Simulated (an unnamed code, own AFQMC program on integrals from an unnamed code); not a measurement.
# CrO+ (doublet): quantum Monte Carlo beside coupled cluster, def2-TZVP

Aim: compute CrO+ (doublet) with auxiliary-field quantum Monte Carlo on the same integrals as coupled cluster, and set the energies side by side.

Program: unnamed code, Gaussian basis, and an in-house AFQMC program on its integrals; all values are calculated. Level of theory: def2-TZVP, frozen cores. These are calculated values, not measurements.

The runs, in order: PBE (unrestricted); r2SCAN (unrestricted); CCSD(T) on UHF; PBE0 (unrestricted); B3LYP (unrestricted); CCSDT(Q) on UHF; wB97M-V (unrestricted); B2PLYP (unrestricted); CCSD(T) on UHF; CCSD(T) on UHF; Phaseless AFQMC, CISD trial on UHF.

2 further runs of the same task are left out: 2 that didn't finish.

## Step 1: The system

The geometry is a PBE0/def2-TZVP stationary point (not a proven minimum).

2 atoms, charge 1, spin multiplicity 2.

Atoms are counted from 1 here; the program's logs count them from 0.

Bond lengths: Cr1–O2 1.510 Å.

Geometry (Å):

```
Cr    0.0000    0.0000    0.0000
O     0.0000    0.0000    1.5100
```

## Step 2: PBE (unrestricted)

in.yaml

```yaml
crystal:
  periodic: [false, false, false]
  atoms:
    - {symbol: Cr, position_ang: [0.000000, 0.000000, 0.000000]}
    - {symbol: O, position_ang: [0.000000, 0.000000, 1.510000]}
basis:
  gaussian: {orbitals: def2-TZVP}
total_charge: 1
magnetization: {spin_polarized: true, initial_magnetization: 1}
hamiltonian: {xc: {name: PBE}}
output: {orbitals: {seedname: orbitals}}
```

Command:

```bash
$ dft run in.yaml --threads 1 --pin off --events-out ev --progress --plain --max-ram 5632MiB --backend cpu
```

The log of the run:

```text
Functional definition: PBE
  name "PBE"
  cite "Perdew, Burke & Ernzerhof, Phys. Rev. Lett. 77, 3865 (1996) doi:10.1103/PhysRevLett.77.3865"
  parent pbe
  parameter kappa = 0.804
  parameter beta = 0.06672455060314922
  exchange = pbe_x(kappa = kappa, mu = beta*pi^2/3)
  correlation = pbe_c(beta = beta)
580 factors; their error is unknown
mean field evaluation 1: about -30430.4176 eV, gradient 8.2e1 eV
mean field evaluation 2: about -30195.6584 eV, gradient 2.1e2 eV
mean field evaluation 4: about -30437.6112 eV, gradient 8.0e1 eV
mean field evaluation 8: about -30438.1586 eV, gradient 7.6e1 eV
mean field evaluation 16: about -30451.6362 eV, gradient 4.0e-1 eV
mean field evaluation 32: about -30430.4176 eV, gradient 8.2e1 eV
mean field evaluation 64: about -30451.6329 eV, gradient 1.0e-3 eV
mean field evaluation 96: about -30451.6329 eV, gradient 3.8e-5 eV
mean field evaluation 128: about -30451.6288 eV, gradient 9.1e-1 eV
mean field evaluation 160: about -30451.4653 eV, gradient 1.8e0 eV
mean field evaluation 192: about -30451.3002 eV, gradient 9.2e-1 eV
mean field -30451.63636050 eV, -1119.0769953878 hartree, gradient 3.5e-6 eV, S^2 1.467495; 15 other end points of the search recorded, 0 dependent functions left out
reference -30451.63639685 eV, -1119.0769967237 hartree; 16, 15 occupied and 60, 61 virtual orbitals, 580 factors
Total energy: -30451.63639685 eV, -1119.0769967237 hartree
```

It took 24 s on 1 thread of AMD EPYC 7R13 (Zen 3), shared host; peak memory 0.72 GiB.

From the report: ⟨S²⟩ of the determinant 1.467 (pure doublet: 0.75). The determinant is far from a pure spin state, so its energy mixes those of several spin states (harmless only where they are near-degenerate, as at dissociation).

## Step 3: r2SCAN (unrestricted)

in.yaml: that of step 2 with these lines changed.

```diff
@@ -9,3 +9,2 @@
 magnetization: {spin_polarized: true, initial_magnetization: 1}
-hamiltonian: {xc: {name: PBE}}
-output: {orbitals: {seedname: orbitals}}
+hamiltonian: {xc: {name: r2SCAN}}
```

The command is unchanged.

The log of the run, cut to the lines that bear on the results:

```text
Functional definition: r2SCAN
  name "r2SCAN"
  cite "Furness, Kaplan, Ning, Perdew & Sun, J. Phys. Chem. Lett. 11, 8208 (2020) doi:10.1021/acs.jpclett.0c02405"
  cite "Furness, Kaplan, Ning, Perdew & Sun, J. Phys. Chem. Lett. 11, 9248 (2020) doi:10.1021/acs.jpclett.0c03077"
  parent r2scan
[...]
580 factors; their error is unknown
[...]
mean field -30457.86463751 eV, -1119.3058803463 hartree, gradient 2.9e-6 eV, S^2 1.551824; 15 other end points of the search recorded, 0 dependent functions left out
reference -30457.86464556 eV, -1119.3058806420 hartree; 16, 15 occupied and 60, 61 virtual orbitals, 580 factors
Total energy: -30457.86464556 eV, -1119.3058806420 hartree
```

Run time: 49 s. Hardware: 1 thread of AMD EPYC 7R13 (Zen 3), shared host; peak memory 0.72 GiB.

From the report: ⟨S²⟩ of the determinant 1.552 (pure doublet: 0.75). The determinant is far from a pure spin state, so its energy mixes those of several spin states (harmless only where they are near-degenerate, as at dissociation).

## Step 4: CCSD(T) on UHF

in.yaml: that of step 3 with these lines changed.

```diff
@@ -9,2 +9,2 @@
 magnetization: {spin_polarized: true, initial_magnetization: 1}
-hamiltonian: {xc: {name: r2SCAN}}
+correlation: {method: ccsd_t, electrons: outside_noble_gas, hamiltonian_folder: ham}
```

Command:

```bash
$ dft run in.yaml --threads 1 --pin off --events-out ev --progress --plain --max-ram 16896MiB --backend cuda --devices 0, --max-vram 18GiB
```

The log of the run, cut to the lines that bear on the results:

```text
Functional definition: HF
  name "HF"
  cite "Fock, Z. Phys. 61, 126 (1930) doi:10.1007/BF01340294"
  parent pbe
[...]
634 factors; integrals over basis functions are off by at most 8.9e-4 eV
[...]
mean field -30417.34387207 eV, -1117.8167696825 hartree, gradient 4.5e-6 eV, S^2 2.419808; 60 other end points of the search recorded, 0 dependent functions left out
determinant -30417.34387207 eV, -1117.8167696825 hartree, with singles and doubles -30427.58811583 eV, -1118.1932386968 hartree
determinant -30417.32396428 eV, -1117.8160380847 hartree, with singles and doubles -30427.50179714 eV, -1118.1900665435 hartree
determinant -30417.32231812 eV, -1117.8159775893 hartree, with singles and doubles -30427.49873532 eV, -1118.1899540235 hartree
determinant -30416.87926946 eV, -1117.7996958514 hartree, with singles and doubles -30427.39411182 eV, -1118.1861091808 hartree
[...]
determinant -30416.36094574 eV, -1117.7806478060 hartree, with singles and doubles -30427.64027673 eV, -1118.1951555744 hartree
determinant -30416.30872226 eV, -1117.7787286285 hartree, with singles and doubles -30427.48160618 eV, -1118.1893245394 hartree
determinant -30416.54424835 eV, -1117.7873840526 hartree, with singles and doubles -30427.16300912 eV, -1118.1776163134 hartree
10 core orbitals not correlated: weight in the atoms' cores, before any rotation towards them, 0.990 or more for the frozen orbitals, at most 0.013 for the correlated occupied ones
reference -30417.34387207 eV, -1117.8167696825 hartree; 6, 5 occupied and 60, 61 virtual orbitals, 634 factors
second order -8.51949986 eV of doubles, -0.00000000 eV of singles
cycle   1  -10.61096937 eV  change    5.9e-6 eV  update   5.7e-6
perturbative correction -0.91992194 eV, -0.0338065076 hartree
WARN: the results are in doubt because among natural orbitals the method converges to other amplitudes
Total energy: -30428.87476338 eV, -1118.2405221221 hartree
In doubt: among natural orbitals the method converges to other amplitudes
```

It took 88 s on 1 × NVIDIA H100 80GB HBM3 with 1 thread of AMD EPYC 7R13 (Zen 3), shared host; peak host memory 0.85 GiB.

From the report: ⟨S²⟩ of the determinant 2.420 (pure doublet: 0.75); correlation -11.5309 eV; T1 0.134; largest double amplitude 0.11. The determinant is far from a pure spin state, so its energy mixes those of several spin states (harmless only where they are near-degenerate, as at dissociation). Mind the lines of doubt at the end of the log.

This run also writes the integrals to the folder ham.

## Step 5: PBE0 (unrestricted)

in.yaml: that of step 4 with these lines changed.

```diff
@@ -9,2 +9,3 @@
 magnetization: {spin_polarized: true, initial_magnetization: 1}
-correlation: {method: ccsd_t, electrons: outside_noble_gas, hamiltonian_folder: ham}
+hamiltonian: {xc: {name: PBE0}}
+output: {orbitals: {seedname: orbitals}}
```

Command:

```bash
$ dft run in.yaml --threads 1 --pin off --events-out ev --progress --plain --max-ram 5632MiB --backend cpu
```

The log of the run, cut to the lines that bear on the results:

```text
Functional definition: PBE0
  name "PBE0"
  cite "Adamo & Barone, J. Chem. Phys. 110, 6158 (1999) doi:10.1063/1.478522"
  cite "Perdew, Burke & Ernzerhof, Phys. Rev. Lett. 77, 3865 (1996) doi:10.1103/PhysRevLett.77.3865"
  parent pbe
[...]
640 factors; their error is unknown
[...]
mean field -30451.17699203 eV, -1119.0601139081 hartree, gradient 7.6e-6 eV, S^2 1.530353; 14 other end points of the search recorded, 0 dependent functions left out
reference -30451.17701110 eV, -1119.0601146089 hartree; 16, 15 occupied and 60, 61 virtual orbitals, 640 factors
Total energy: -30451.17701110 eV, -1119.0601146089 hartree
```

Run time: 31 s. Hardware: 1 thread of AMD EPYC 7R13 (Zen 3), shared host; peak memory 0.72 GiB.

From the report: ⟨S²⟩ of the determinant 1.530 (pure doublet: 0.75). The determinant is far from a pure spin state, so its energy mixes those of several spin states (harmless only where they are near-degenerate, as at dissociation).

## Step 6: B3LYP (unrestricted)

in.yaml: that of step 5 with these lines changed.

```diff
@@ -9,3 +9,2 @@
 magnetization: {spin_polarized: true, initial_magnetization: 1}
-hamiltonian: {xc: {name: PBE0}}
-output: {orbitals: {seedname: orbitals}}
+hamiltonian: {xc: {name: B3LYP}}
```

Same command.

The log of the run, cut to the lines that bear on the results:

```text
Functional definition: B3LYP
  name "B3LYP"
  cite "Stephens, Devlin, Chabalowski & Frisch, J. Phys. Chem. 98, 11623 (1994) doi:10.1021/j100096a001"
  cite "Becke, Phys. Rev. A 38, 3098 (1988) doi:10.1103/PhysRevA.38.3098"
  cite "Lee, Yang & Parr, Phys. Rev. B 37, 785 (1988) doi:10.1103/PhysRevB.37.785"
  cite "Vosko, Wilk & Nusair, Can. J. Phys. 58, 1200 (1980) doi:10.1139/p80-159"
[...]
637 factors; their error is unknown
[...]
mean field -30459.83771483 eV, -1119.3783896006 hartree, gradient 3.0e-6 eV, S^2 1.479915; 13 other end points of the search recorded, 0 dependent functions left out
reference -30459.83787815 eV, -1119.3783956024 hartree; 16, 15 occupied and 60, 61 virtual orbitals, 637 factors
Total energy: -30459.83787815 eV, -1119.3783956024 hartree
```

Wall time 37 s (1 thread of AMD EPYC 7R13 (Zen 3), shared host); peak memory 0.72 GiB.

From the report: ⟨S²⟩ of the determinant 1.480 (pure doublet: 0.75). The determinant is far from a pure spin state, so its energy mixes those of several spin states (harmless only where they are near-degenerate, as at dissociation).

## Step 7: CCSDT(Q) on UHF

in.yaml: that of step 6 with these lines changed.

```diff
@@ -9,2 +9,2 @@
 magnetization: {spin_polarized: true, initial_magnetization: 1}
-hamiltonian: {xc: {name: B3LYP}}
+correlation: {method: ccsdt_q, electrons: outside_noble_gas}
```

Command:

```bash
$ dft run in.yaml --threads 1 --pin off --events-out ev --progress --plain --max-ram 16896MiB --backend cuda --devices 0, --max-vram 18GiB
```

The log of the run, cut to the lines that bear on the results:

```text
Functional definition: HF
  name "HF"
  cite "Fock, Z. Phys. 61, 126 (1930) doi:10.1007/BF01340294"
  parent pbe
[...]
1087 factors; integrals over basis functions are off by at most 1.4e-7 eV
[...]
mean field -30417.34389980 eV, -1117.8167707016 hartree, gradient 2.3e-6 eV, S^2 2.419805; 61 other end points of the search recorded, 0 dependent functions left out
determinant -30417.34389980 eV, -1117.8167707016 hartree, with singles and doubles -30427.59117636 eV, -1118.1933511692 hartree
determinant -30417.32399044 eV, -1117.8160390459 hartree, with singles and doubles -30427.50421162 eV, -1118.1901552739 hartree
determinant -30417.32234430 eV, -1117.8159785513 hartree, with singles and doubles -30427.49983470 eV, -1118.1899944250 hartree
determinant -30416.87928889 eV, -1117.7996965655 hartree, with singles and doubles -30427.39721444 eV, -1118.1862232002 hartree
[...]
determinant -30416.54427880 eV, -1117.7873851715 hartree, with singles and doubles -30427.16339002 eV, -1118.1776303112 hartree
determinant -30415.00648013 eV, -1117.7308721129 hartree, with singles and doubles -30424.91537876 eV, -1118.0950174211 hartree
10 core orbitals not correlated: weight in the atoms' cores, before any rotation towards them, 0.990 or more for the frozen orbitals, at most 0.013 for the correlated occupied ones
reference -30417.34389980 eV, -1117.8167707016 hartree; 6, 5 occupied and 60, 61 virtual orbitals, 1087 factors
second order -8.51951181 eV of doubles, -0.00000000 eV of singles
cycle   1  -8.39061860 eV  change    1.3e-1 eV  update   1.7e-1
[...]
cycle  10  -11.93113494 eV  change    1.3e-7 eV  update   1.3e-7
perturbative correction -0.29946693 eV, -0.0110052066 hartree
WARN: the results are in doubt because among natural orbitals the method converges to other amplitudes
Total energy: -30429.57450167 eV, -1118.2662370300 hartree
In doubt: among natural orbitals the method converges to other amplitudes
```

Run time: 2.1 min. Hardware: 1 × NVIDIA H100 80GB HBM3 with 1 thread of AMD EPYC 7R13 (Zen 3), shared host; peak host memory 0.99 GiB.

From the report: ⟨S²⟩ of the determinant 2.420 (pure doublet: 0.75); correlation -12.2306 eV; T1 0.149; largest double amplitude 0.26. The determinant is far from a pure spin state, so its energy mixes those of several spin states (harmless only where they are near-degenerate, as at dissociation). The program marks this result as in doubt; its last lines say why.

(Continued in part 2 of 2.)
